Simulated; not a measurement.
**W: a two-dimensional strain map**

Aim: for W, strain the cell in the xy plane and along z independently.

The COD cell was measured well above room temperature, so it is larger than a cold one.

Computed with an electronic-structure code (DFT LDA, scalar-relativistic, plane waves, PAW, unless a step's input says otherwise).

### 1 The structure to begin with

It takes space group Im-3m (No. 229, cubic). Conventional cell: a = 3.195 Å, b = 3.195 Å, c = 3.195 Å, α = 90.00°, β = 90.00°, γ = 90.00°. W (site symmetry m-3m) has 8 W at 2.77 Å as nearest neighbours.

Structure file:

```
W
1.0
    -1.59730    1.59730    1.59730
     1.59730   -1.59730    1.59730
     1.59730    1.59730   -1.59730
W
1
Direct
  0.00000 0.00000 0.00000
```

Source of the structure: the Crystallography Open Database.

### 2 Quick check of gap, pressure and forces

Contents of input.yaml:

```yaml
crystal:
  lattice:
    - [-1.5973, 1.5973, 1.5973]
    - [1.5973, -1.5973, 1.5973]
    - [1.5973, 1.5973, -1.5973]
  atoms:
    - { symbol: W, position: [0.0, 0.0, 0.0] }
basis:
  ecutwfc: 420
kpoints:
  mp_grid: { grid: [8, 8, 8] }
hamiltonian:
  xc: lda
scf:
  occupations: { method: gaussian, width: 0.1 }
output:
  forces: true
  stress: true
  eigenvalues: true
```

The program printed (excerpt; [...] marks lines left out):

```text
[...]
SCF converged after 6 iterations
Free energy (F): -10129.797777 eV
[...]
E sigma→0 (E₀):  -10129.797776 eV
Entropy (-TS):   -0.000003 eV (-0.003 meV/atom)
Fermi energy:    21.334025 eV
[...]
--- Forces (eV/Å), atoms counted from 1 ---
  atom   1  W      0.00000000     0.00000000     0.00000000
[...]
--- Stress (GPa, compression-positive) ---
      -16.383103      -0.000000      -0.000000
        0.000000     -16.383103       0.000000
       -0.000000      -0.000000     -16.383103
  P = ⅓ Tr σ = -16.3831 GPa (-163.831 kbar)
--- Band table (eV; the first three rows and the last of 29) ---
  k-point 0: bands = ["-52.5777", "-16.1979", "-16.1979", "-16.1979", "12.1256", "20.3453", "20.3453", "20.3453", "23.6686", "23.6686", "36.1055"]
[...]
```

It took 0.82 s on 1 thread of an Arm CPU, shared host; peak memory 0.24 GiB.

No relaxation comes first: the listed cell is the starting point.

### 3 Zero of the scan

Changes to input.yaml since step 2:

```diff
@@ -10,3 +10,3 @@
 kpoints:
-  mp_grid: { grid: [8, 8, 8] }
+  mp_grid: { grid: [20, 20, 20] }
 hamiltonian:
@@ -14,3 +14,3 @@
 scf:
-  occupations: { method: gaussian, width: 0.1 }
+  occupations: { method: gaussian, width: 0.15 }
 output:
```

The program printed (excerpt; [...] marks lines left out):

```text
Warning: RAYON_NUM_THREADS=1 ignored (pool sized by the plan → 1); use --threads N
[...]
Pseudopotentials: kind: paw
Pseudopotential: W, paw, valence charge 14, recommended cutoff 420 eV (normal), W.paw
Functional definition: SPW92
[...]
Crystal: 1 atoms, lattice volume = 16.301 Å³
Basis set: ecut = 420 eV, 321 PW (Γ)
Bands: 11, of which v1, the nominal top of the filled ones, is band 7 counted from 1 (6 counted from 0)
Symmetry: 48 space group operations
Space group: Im-3m (ITA 229), of the structure as read, at distance tolerance 2.5e-5 Å
k-points: 256 of 8000
[...]
SCF iter   1: F=—  HF=-10129.803933 eV  |F-HF|=—  |Δ(HF+E_count)|=         —  Δρ=4.86e-3  dr2=2.59e-3  ethr=1.77e-3  ⟨swp⟩=5.0  Hψ=14831  notcnv=0
[...]
SCF iter   6: F=-10129.802956 eV  HF=-10129.802956 eV  |F-HF|=8.37e-11  |Δ(HF+E_count)|=   2.07e-9  Δρ=8.22e-7  dr2=9.80e-11  ethr=3.27e-11  ⟨swp⟩=1.8  Hψ=8684  notcnv=0
[...]
SCF converged after 6 iterations
Free energy (F): -10129.802956 eV
[...]
E sigma→0 (E₀):  -10129.800942 eV
Entropy (-TS):   -0.004028 eV (-4.028 meV/atom)
Fermi energy:    21.592158 eV
[...]
--- Forces (eV/Å), atoms counted from 1 ---
  atom   1  W     -0.00000000    -0.00000000     0.00000000
[...]
--- Stress (GPa, compression-positive) ---
      -16.780641       0.000000      -0.000000
        0.000000     -16.780641       0.000000
       -0.000000      -0.000000     -16.780641
  P = ⅓ Tr σ = -16.7806 GPa (-167.806 kbar)
--- Band table (eV; the first three rows and the last of 256) ---
  k-point 0: bands = ["-52.5818", "-16.2016", "-16.2016", "-16.2016", "12.1255", "20.3401", "20.3401", "20.3401", "23.6698", "23.6698", "36.1061"]
[...]
```

Run time: 3.6 s. Hardware: 1 thread of an Arm CPU, shared host; peak memory 0.31 GiB.

The reference gives a free energy of -10129.8030 eV, pressure -16.78 GPa, largest force 0.000 eV/Å and gap on the mesh none (metal).

### 4 The scan: a two-dimensional strain map

The cell is strained by p along both x and y and by q along z, with fractional coordinates fixed.

### 5 At p = -0.030, q = -0.030

Changes to input.yaml since step 3:

```diff
@@ -2,5 +2,5 @@
   lattice:
-    - [-1.5973, 1.5973, 1.5973]
-    - [1.5973, -1.5973, 1.5973]
-    - [1.5973, 1.5973, -1.5973]
+    - [-1.549381, 1.549381, 1.549381]
+    - [1.549381, -1.549381, 1.549381]
+    - [1.549381, 1.549381, -1.549381]
   atoms:
```

The program printed (excerpt; [...] marks lines left out):

```text
Warning: RAYON_NUM_THREADS=1 ignored (pool sized by the plan → 1); use --threads N
[...]
[... 3 set-up lines as earlier in the session ...]
[...]
Crystal: 1 atoms, lattice volume = 14.878 Å³
Basis set: ecut = 420 eV, 321 PW (Γ)
Bands: 11, of which v1, the nominal top of the filled ones, is band 7 counted from 1 (6 counted from 0)
[... 2 set-up lines as earlier in the session ...]
k-points: 256 of 8000
[...]
SCF iter   1: F=—  HF=-10129.832060 eV  |F-HF|=—  |Δ(HF+E_count)|=         —  Δρ=4.70e-3  dr2=1.86e-3  ethr=1.77e-3  ⟨swp⟩=5.0  Hψ=14814  notcnv=0
[...]
SCF iter   6: F=-10129.831259 eV  HF=-10129.831259 eV  |F-HF|=1.46e-11  |Δ(HF+E_count)|=   2.06e-9  Δρ=3.96e-7  dr2=1.63e-11  ethr=3.49e-11  ⟨swp⟩=2.0  Hψ=9344  notcnv=0
[...]
SCF converged after 6 iterations
Free energy (F): -10129.831259 eV
[...]
E sigma→0 (E₀):  -10129.828993 eV
Entropy (-TS):   -0.004533 eV (-4.533 meV/atom)
Fermi energy:    23.995502 eV
[...]
--- Forces (eV/Å), atoms counted from 1 ---
  atom   1  W      0.00000000    -0.00000000    -0.00000000
[...]
--- Stress (GPa, compression-positive) ---
       12.717552      -0.000000       0.000000
        0.000000      12.717552      -0.000000
        0.000000      -0.000000      12.717552
  P = ⅓ Tr σ = 12.7176 GPa (127.176 kbar)
--- Band table (eV; the first three rows and the last of 256) ---
  k-point 0: bands = ["-50.1122", "-13.5838", "-13.5838", "-13.5838", "13.9943", "22.5428", "22.5428", "22.5428", "26.2531", "26.2531", "38.6783"]
[...]
```

Wall time 3.6 s (1 thread of an Arm CPU, shared host); peak memory 0.3 GiB.

### 6 p = -0.030, q = 0.000

Changes to input.yaml since step 5:

```diff
@@ -2,5 +2,5 @@
   lattice:
-    - [-1.549381, 1.549381, 1.549381]
-    - [1.549381, -1.549381, 1.549381]
-    - [1.549381, 1.549381, -1.549381]
+    - [-1.549381, 1.549381, 1.5973]
+    - [1.549381, -1.549381, 1.5973]
+    - [1.549381, 1.549381, -1.5973]
   atoms:
```

The program printed (excerpt; [...] marks lines left out):

```text
Warning: RAYON_NUM_THREADS=1 ignored (pool sized by the plan → 1); use --threads N
[...]
[... 3 set-up lines as earlier in the session ...]
[...]
Crystal: 1 atoms, lattice volume = 15.338 Å³
Basis set: ecut = 420 eV, 321 PW (Γ)
Bands: 11, of which v1, the nominal top of the filled ones, is band 7 counted from 1 (6 counted from 0)
Symmetry: 16 space group operations
Space group: I4/mmm (ITA 139), of the structure as read, at distance tolerance 2.5e-5 Å
k-points: 641 of 8000
[...]
SCF iter   1: F=—  HF=-10129.841842 eV  |F-HF|=—  |Δ(HF+E_count)|=         —  Δρ=4.93e-3  dr2=2.30e-3  ethr=1.77e-3  ⟨swp⟩=5.0  Hψ=37220  notcnv=0
[...]
SCF iter   6: F=-10129.840838 eV  HF=-10129.840838 eV  |F-HF|=2.00e-11  |Δ(HF+E_count)|=  1.40e-10  Δρ=5.61e-7  dr2=2.36e-11  ethr=5.73e-12  ⟨swp⟩=1.9  Hψ=21278  notcnv=0
[...]
SCF converged after 6 iterations
Free energy (F): -10129.840838 eV
[...]
E sigma→0 (E₀):  -10129.838491 eV
Entropy (-TS):   -0.004692 eV (-4.692 meV/atom)
Fermi energy:    23.157278 eV
[...]
--- Forces (eV/Å), atoms counted from 1 ---
  atom   1  W     -0.00000000     0.00000000     0.00000000
[...]
--- Stress (GPa, compression-positive) ---
        5.301167      -0.000000       0.000000
       -0.000000       5.301167       0.000000
       -0.000000       0.000000      -5.397646
  P = ⅓ Tr σ = 1.7349 GPa (17.349 kbar)
--- Band table (eV; the first three rows and the last of 641) ---
  k-point 0: bands = ["-50.9497", "-14.4842", "-14.4732", "-14.4732", "13.3479", "21.6663", "21.6663", "22.0749", "25.0824", "25.6393", "37.4219"]
[...]
```

It took 8.6 s on 1 thread of an Arm CPU, shared host; peak memory 0.38 GiB.

### 7 At p = -0.030, q = 0.030

Changes to input.yaml since step 6:

```diff
@@ -2,5 +2,5 @@
   lattice:
-    - [-1.549381, 1.549381, 1.5973]
-    - [1.549381, -1.549381, 1.5973]
-    - [1.549381, 1.549381, -1.5973]
+    - [-1.549381, 1.549381, 1.645219]
+    - [1.549381, -1.549381, 1.645219]
+    - [1.549381, 1.549381, -1.645219]
   atoms:
```

The program printed (excerpt; [...] marks lines left out):

```text
[...]
SCF converged after 6 iterations
Free energy (F): -10129.803915 eV
[...]
E sigma→0 (E₀):  -10129.801294 eV
Entropy (-TS):   -0.005243 eV (-5.243 meV/atom)
Fermi energy:    22.372897 eV
[...]
--- Forces (eV/Å), atoms counted from 1 ---
  atom   1  W      0.00000000     0.00000000     0.00000000
[...]
--- Stress (GPa, compression-positive) ---
       -1.320974       0.000000       0.000000
        0.000000      -1.320974       0.000000
        0.000000       0.000000     -19.696847
  P = ⅓ Tr σ = -7.4463 GPa (-74.463 kbar)
--- Band table (eV; the first three rows and the last of 641) ---
  k-point 0: bands = ["-51.7423", "-15.3293", "-15.3125", "-15.3125", "12.7434", "20.8688", "20.8688", "21.6258", "23.9846", "25.0029", "36.2722"]
[...]
```

Wall time 8.8 s (1 thread of an Arm CPU, shared host); peak memory 0.38 GiB.

### 8 At p = 0.000, q = -0.030

Changes to input.yaml since step 7:

```diff
@@ -2,5 +2,5 @@
   lattice:
-    - [-1.549381, 1.549381, 1.645219]
-    - [1.549381, -1.549381, 1.645219]
-    - [1.549381, 1.549381, -1.645219]
+    - [-1.5973, 1.5973, 1.549381]
+    - [1.5973, -1.5973, 1.549381]
+    - [1.5973, 1.5973, -1.549381]
   atoms:
```

The program printed (excerpt; [...] marks lines left out):

```text
[...]
SCF converged after 6 iterations
Free energy (F): -10129.830682 eV
[...]
E sigma→0 (E₀):  -10129.828363 eV
Entropy (-TS):   -0.004638 eV (-4.638 meV/atom)
Fermi energy:    22.362142 eV
[...]
--- Forces (eV/Å), atoms counted from 1 ---
  atom   1  W      0.00000000    -0.00000000     0.00000000
[...]
--- Stress (GPa, compression-positive) ---
      -11.597508       0.000000       0.000000
        0.000000     -11.597508      -0.000000
        0.000000       0.000000      -0.919037
  P = ⅓ Tr σ = -8.0380 GPa (-80.380 kbar)
--- Band table (eV; the first three rows and the last of 641) ---
  k-point 0: bands = ["-51.7732", "-15.3549", "-15.3549", "-15.3385", "12.7254", "20.7946", "21.2047", "21.2047", "24.2237", "24.7772", "36.7584"]
[...]
```

Wall time 8.7 s (1 thread of an Arm CPU, shared host); peak memory 0.38 GiB.

### 9 p = 0.000, q = 0.030

Changes to input.yaml since step 8:

```diff
@@ -2,5 +2,5 @@
   lattice:
-    - [-1.5973, 1.5973, 1.549381]
-    - [1.5973, -1.5973, 1.549381]
-    - [1.5973, 1.5973, -1.549381]
+    - [-1.5973, 1.5973, 1.645219]
+    - [1.5973, -1.5973, 1.645219]
+    - [1.5973, 1.5973, -1.645219]
   atoms:
```

The program printed (excerpt; [...] marks lines left out):

```text
Warning: RAYON_NUM_THREADS=1 ignored (pool sized by the plan → 1); use --threads N
[...]
[... 3 set-up lines as earlier in the session ...]
[...]
Crystal: 1 atoms, lattice volume = 16.790 Å³
Basis set: ecut = 420 eV, 321 PW (Γ)
Bands: 11, of which v1, the nominal top of the filled ones, is band 7 counted from 1 (6 counted from 0)
[... 1 set-up line as earlier in the session ...]
Space group: I4/mmm (ITA 139), of the structure as read, at distance tolerance 2.6e-5 Å
k-points: 641 of 8000
[...]
SCF iter   1: F=—  HF=-10129.732328 eV  |F-HF|=—  |Δ(HF+E_count)|=         —  Δρ=5.03e-3  dr2=2.92e-3  ethr=1.77e-3  ⟨swp⟩=5.0  Hψ=37092  notcnv=0
[...]
SCF iter   6: F=-10129.731303 eV  HF=-10129.731303 eV  |F-HF|=3.82e-11  |Δ(HF+E_count)|=   1.82e-9  Δρ=7.60e-7  dr2=5.44e-11  ethr=3.17e-11  ⟨swp⟩=2.0  Hψ=21428  notcnv=0
[...]
SCF converged after 6 iterations
Free energy (F): -10129.731303 eV
[...]
E sigma→0 (E₀):  -10129.729026 eV
Entropy (-TS):   -0.004554 eV (-4.554 meV/atom)
Fermi energy:    20.855160 eV
[...]
--- Forces (eV/Å), atoms counted from 1 ---
  atom   1  W      0.00000000    -0.00000000     0.00000000
[...]
--- Stress (GPa, compression-positive) ---
      -21.113739       0.000000       0.000000
        0.000000     -21.113739      -0.000000
        0.000000      -0.000000     -29.646075
  P = ⅓ Tr σ = -23.9579 GPa (-239.579 kbar)
--- Band table (eV; the first three rows and the last of 641) ---
  k-point 0: bands = ["-53.3434", "-17.0094", "-16.9977", "-16.9977", "11.5644", "19.5540", "19.5540", "19.9071", "22.6305", "23.0981", "34.9637"]
[...]
```

Run time: 8.9 s. Hardware: 1 thread of an Arm CPU, shared host; peak memory 0.38 GiB.

### 10 At p = 0.030, q = -0.030

Changes to input.yaml since step 9:

```diff
@@ -2,5 +2,5 @@
   lattice:
-    - [-1.5973, 1.5973, 1.645219]
-    - [1.5973, -1.5973, 1.645219]
-    - [1.5973, 1.5973, -1.645219]
+    - [-1.645219, 1.645219, 1.549381]
+    - [1.645219, -1.645219, 1.549381]
+    - [1.645219, 1.645219, -1.549381]
   atoms:
```

The program printed (excerpt; [...] marks lines left out):

```text
[...]
SCF converged after 6 iterations
Free energy (F): -10129.704802 eV
[...]
E sigma→0 (E₀):  -10129.702081 eV
Entropy (-TS):   -0.005442 eV (-5.442 meV/atom)
Fermi energy:    20.864687 eV
[...]
--- Forces (eV/Å), atoms counted from 1 ---
  atom   1  W      0.00000000     0.00000000     0.00000000
[...]
--- Stress (GPa, compression-positive) ---
      -29.148224      -0.000000      -0.000000
       -0.000000     -29.148224       0.000000
        0.000000       0.000000     -11.527409
  P = ⅓ Tr σ = -23.2746 GPa (-232.746 kbar)
--- Band table (eV; the first three rows and the last of 641) ---
  k-point 0: bands = ["-53.3167", "-16.9859", "-16.9859", "-16.9506", "11.5815", "19.2122", "19.9750", "19.9750", "22.3549", "23.3633", "34.9936"]
[...]
```

It took 12 s on 1 thread of an Arm CPU, shared host; peak memory 0.39 GiB.

### 11 At p = 0.030, q = 0.000

Changes to input.yaml since step 10:

```diff
@@ -2,5 +2,5 @@
   lattice:
-    - [-1.645219, 1.645219, 1.549381]
-    - [1.645219, -1.645219, 1.549381]
-    - [1.645219, 1.645219, -1.549381]
+    - [-1.645219, 1.645219, 1.5973]
+    - [1.645219, -1.645219, 1.5973]
+    - [1.645219, 1.645219, -1.5973]
   atoms:
```

The program printed (excerpt; [...] marks lines left out):

```text
[...]
SCF converged after 6 iterations
Free energy (F): -10129.645518 eV
[...]
E sigma→0 (E₀):  -10129.643224 eV
Entropy (-TS):   -0.004587 eV (-4.587 meV/atom)
Fermi energy:    20.143872 eV
[...]
--- Forces (eV/Å), atoms counted from 1 ---
  atom   1  W     -0.00000000     0.00000000     0.00000000
[...]
--- Stress (GPa, compression-positive) ---
      -33.019592       0.000000      -0.000000
        0.000000     -33.019592      -0.000000
       -0.000000      -0.000000     -24.775434
  P = ⅓ Tr σ = -30.2715 GPa (-302.715 kbar)
--- Band table (eV; the first three rows and the last of 641) ---
  k-point 0: bands = ["-54.0920", "-17.7894", "-17.7894", "-17.7737", "11.0230", "18.7722", "19.1265", "19.1265", "21.8541", "22.3196", "34.3583"]
[...]
```

Wall time 8.8 s (1 thread of an Arm CPU, shared host); peak memory 0.39 GiB.

### 12 At p = 0.030, q = 0.030

Changes to input.yaml since step 11:

```diff
@@ -2,5 +2,5 @@
   lattice:
-    - [-1.645219, 1.645219, 1.5973]
-    - [1.645219, -1.645219, 1.5973]
-    - [1.645219, 1.645219, -1.5973]
+    - [-1.645219, 1.645219, 1.645219]
+    - [1.645219, -1.645219, 1.645219]
+    - [1.645219, 1.645219, -1.645219]
   atoms:
```

The program printed (excerpt; [...] marks lines left out):

```text
[...]
SCF converged after 6 iterations
Free energy (F): -10129.546699 eV
[...]
E sigma→0 (E₀):  -10129.544487 eV
Entropy (-TS):   -0.004424 eV (-4.424 meV/atom)
Fermi energy:    19.461845 eV
[...]
--- Forces (eV/Å), atoms counted from 1 ---
  atom   1  W     -0.00000000     0.00000000     0.00000000
[...]
--- Stress (GPa, compression-positive) ---
      -35.868604      -0.000000      -0.000000
       -0.000000     -35.868604      -0.000000
        0.000000      -0.000000     -35.868604
  P = ⅓ Tr σ = -35.8686 GPa (-358.686 kbar)
--- Band table (eV; the first three rows and the last of 256) ---
  k-point 0: bands = ["-54.8239", "-18.5464", "-18.5464", "-18.5464", "10.5005", "18.3528", "18.3528", "18.3528", "21.3373", "21.3373", "33.7654"]
[...]
```

Run time: 3.7 s. Hardware: 1 thread of an Arm CPU, shared host; peak memory 0.31 GiB.

### 13 At p = -0.030, q = -0.015

Changes to input.yaml since step 12:

```diff
@@ -2,5 +2,5 @@
   lattice:
-    - [-1.645219, 1.645219, 1.645219]
-    - [1.645219, -1.645219, 1.645219]
-    - [1.645219, 1.645219, -1.645219]
+    - [-1.549381, 1.549381, 1.5733405]
+    - [1.549381, -1.549381, 1.5733405]
+    - [1.549381, 1.549381, -1.5733405]
   atoms:
```

The program printed (excerpt; [...] marks lines left out):

```text
Warning: RAYON_NUM_THREADS=1 ignored (pool sized by the plan → 1); use --threads N
[...]
[... 3 set-up lines as earlier in the session ...]
[...]
Crystal: 1 atoms, lattice volume = 15.108 Å³
Basis set: ecut = 420 eV, 321 PW (Γ)
Bands: 11, of which v1, the nominal top of the filled ones, is band 7 counted from 1 (6 counted from 0)
[... 2 set-up lines as earlier in the session ...]
k-points: 641 of 8000
[...]
SCF iter   1: F=—  HF=-10129.843446 eV  |F-HF|=—  |Δ(HF+E_count)|=         —  Δρ=4.77e-3  dr2=2.04e-3  ethr=1.77e-3  ⟨swp⟩=5.0  Hψ=37126  notcnv=0
[...]
SCF iter   6: F=-10129.842552 eV  HF=-10129.842552 eV  |F-HF|=1.27e-11  |Δ(HF+E_count)|=  1.73e-10  Δρ=3.78e-7  dr2=1.17e-11  ethr=7.67e-12  ⟨swp⟩=1.3  Hψ=22157  notcnv=0
[...]
SCF converged after 6 iterations
Free energy (F): -10129.842552 eV
[...]
E sigma→0 (E₀):  -10129.840293 eV
Entropy (-TS):   -0.004518 eV (-4.518 meV/atom)
Fermi energy:    23.571470 eV
[...]
--- Forces (eV/Å), atoms counted from 1 ---
  atom   1  W     -0.00000000     0.00000000    -0.00000000
[...]
--- Stress (GPa, compression-positive) ---
        8.893655       0.000000       0.000000
        0.000000       8.893655      -0.000000
        0.000000       0.000000       3.172211
  P = ⅓ Tr σ = 6.9865 GPa (69.865 kbar)
--- Band table (eV; the first three rows and the last of 641) ---
  k-point 0: bands = ["-50.5371", "-14.0415", "-14.0354", "-14.0354", "13.6656", "22.0939", "22.0939", "22.3061", "25.6581", "25.9491", "38.0361"]
[...]
```

Wall time 8.4 s (1 thread of an Arm CPU, shared host); peak memory 0.37 GiB.

### 14 At p = -0.030, q = 0.015

Changes to input.yaml since step 13:

```diff
@@ -2,5 +2,5 @@
   lattice:
-    - [-1.549381, 1.549381, 1.5733405]
-    - [1.549381, -1.549381, 1.5733405]
-    - [1.549381, 1.549381, -1.5733405]
+    - [-1.549381, 1.549381, 1.6212595]
+    - [1.549381, -1.549381, 1.6212595]
+    - [1.549381, 1.549381, -1.6212595]
   atoms:
```

The program printed (excerpt; [...] marks lines left out):

```text
[...]
SCF converged after 6 iterations
Free energy (F): -10129.827508 eV
[...]
E sigma→0 (E₀):  -10129.825050 eV
Entropy (-TS):   -0.004916 eV (-4.916 meV/atom)
Fermi energy:    22.757388 eV
[...]
--- Forces (eV/Å), atoms counted from 1 ---
  atom   1  W      0.00000000    -0.00000000     0.00000000
[...]
--- Stress (GPa, compression-positive) ---
        1.908781      -0.000000       0.000000
       -0.000000       1.908781      -0.000000
        0.000000       0.000000     -13.011526
  P = ⅓ Tr σ = -3.0647 GPa (-30.647 kbar)
--- Band table (eV; the first three rows and the last of 641) ---
  k-point 0: bands = ["-51.3512", "-14.9132", "-14.8985", "-14.8985", "13.0407", "21.2584", "21.2584", "21.8484", "24.5249", "25.3238", "36.8345"]
[...]
```

Run time: 8.6 s. Hardware: 1 thread of an Arm CPU, shared host; peak memory 0.38 GiB.

### 15 Point p = -0.015, q = -0.030

Changes to input.yaml since step 14:

```diff
@@ -2,5 +2,5 @@
   lattice:
-    - [-1.549381, 1.549381, 1.6212595]
-    - [1.549381, -1.549381, 1.6212595]
-    - [1.549381, 1.549381, -1.6212595]
+    - [-1.5733405, 1.5733405, 1.549381]
+    - [1.5733405, -1.5733405, 1.549381]
+    - [1.5733405, 1.5733405, -1.549381]
   atoms:
```

The program printed (excerpt; [...] marks lines left out):

```text
Warning: RAYON_NUM_THREADS=1 ignored (pool sized by the plan → 1); use --threads N
[...]
[... 3 set-up lines as earlier in the session ...]
[...]
Crystal: 1 atoms, lattice volume = 15.341 Å³
Basis set: ecut = 420 eV, 321 PW (Γ)
Bands: 11, of which v1, the nominal top of the filled ones, is band 7 counted from 1 (6 counted from 0)
[... 2 set-up lines as earlier in the session ...]
k-points: 641 of 8000
[...]
SCF iter   1: F=—  HF=-10129.849624 eV  |F-HF|=—  |Δ(HF+E_count)|=         —  Δρ=4.78e-3  dr2=2.15e-3  ethr=1.77e-3  ⟨swp⟩=5.0  Hψ=37139  notcnv=0
[...]
SCF iter   6: F=-10129.848681 eV  HF=-10129.848681 eV  |F-HF|=5.46e-12  |Δ(HF+E_count)|=  3.27e-11  Δρ=3.31e-7  dr2=1.30e-11  ethr=5.66e-12  ⟨swp⟩=1.2  Hψ=21720  notcnv=0
[...]
SCF converged after 6 iterations
Free energy (F): -10129.848681 eV
[...]
E sigma→0 (E₀):  -10129.846460 eV
Entropy (-TS):   -0.004443 eV (-4.443 meV/atom)
Fermi energy:    23.159188 eV
[...]
--- Forces (eV/Å), atoms counted from 1 ---
  atom   1  W     -0.00000000     0.00000000     0.00000000
[...]
--- Stress (GPa, compression-positive) ---
       -0.336922       0.000000       0.000000
        0.000000      -0.336922       0.000000
        0.000000      -0.000000       5.410899
  P = ⅓ Tr σ = 1.5790 GPa (15.790 kbar)
--- Band table (eV; the first three rows and the last of 641) ---
  k-point 0: bands = ["-50.9587", "-14.4884", "-14.4884", "-14.4809", "13.3430", "21.6462", "21.8587", "21.8587", "25.2170", "25.5071", "37.6974"]
[...]
```

Run time: 8.3 s. Hardware: 1 thread of an Arm CPU, shared host; peak memory 0.38 GiB.

[end of part 1 of 2]
